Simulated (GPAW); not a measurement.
Crystal: InSb3.

```
Sb In
1.0
     0.00000    3.79455    3.79455
     3.79455    0.00000    3.79455
     3.79455    3.79455    0.00000
Sb In
3 1
Direct
  0.50000 0.50000 0.50000
  0.75000 0.75000 0.75000
  0.25000 0.25000 0.25000
  0.00000 0.00000 0.00000
```

The cell comes from a database or a generator and needn't be the stable form of this composition.

```yaml
Program: GPAW 26.7.0
Task: relaxation of cell and atoms
Functional: PBEsol
Dispersion: D4
Potentials_or_basis: PAW data sets generated in the run's folder for this functional
Cutoff: 600 eV
Basis: pw
k_mesh: 5 × 5 × 5
Occupations: fermi-dirac, width 0.05 eV
Spin: no spin polarisation
```

At the start: pressure -5.0 GPa; volume 27.32 Å³/atom.

Task: How do energy, volume and symmetry change on relaxing?

Result: Over 5 steps the energy falls by 42.7 meV/atom and the volume is 24.93 Å³/atom (-8.7 %); space group Fm-3m (No. 225, to 0.05 Å).

Step by step:
```
step  energy change (eV)  largest force (eV/Å)  pressure (GPa)  volume (Å³)
   1              0.0000                0.0000           -5.00       109.27
   2             -0.0307                0.0000           -4.65       108.28
   3             -0.1594                0.0000            1.68        97.51
   4             -0.1707                0.0000           -0.24       100.05
   5             -0.1709                0.0000           -0.01        99.72
```

Final structure:
```xyz
4
Lattice="0.0000 3.6806 3.6806 3.6806 0.0000 3.6806 3.6806 3.6806 0.0000" Properties=species:S:1:pos:R:3 pbc="T T T"
Sb    3.6806    3.6806    3.6806
Sb    5.5209    5.5209    5.5209
Sb    1.8403    1.8403    1.8403
In    0.0000    0.0000    0.0000
```

Caveat: the real-space grid changes only in steps as the cell moves; pairwise dispersion overbinds metals, which lowers pressure and volume.

The PBEsol+D4 cell relaxation behind this (4 atoms in its input) took 3.6 min (wall time) on one thread of Arm Neoverse V2. The host was shared with other jobs, which can slow a run.
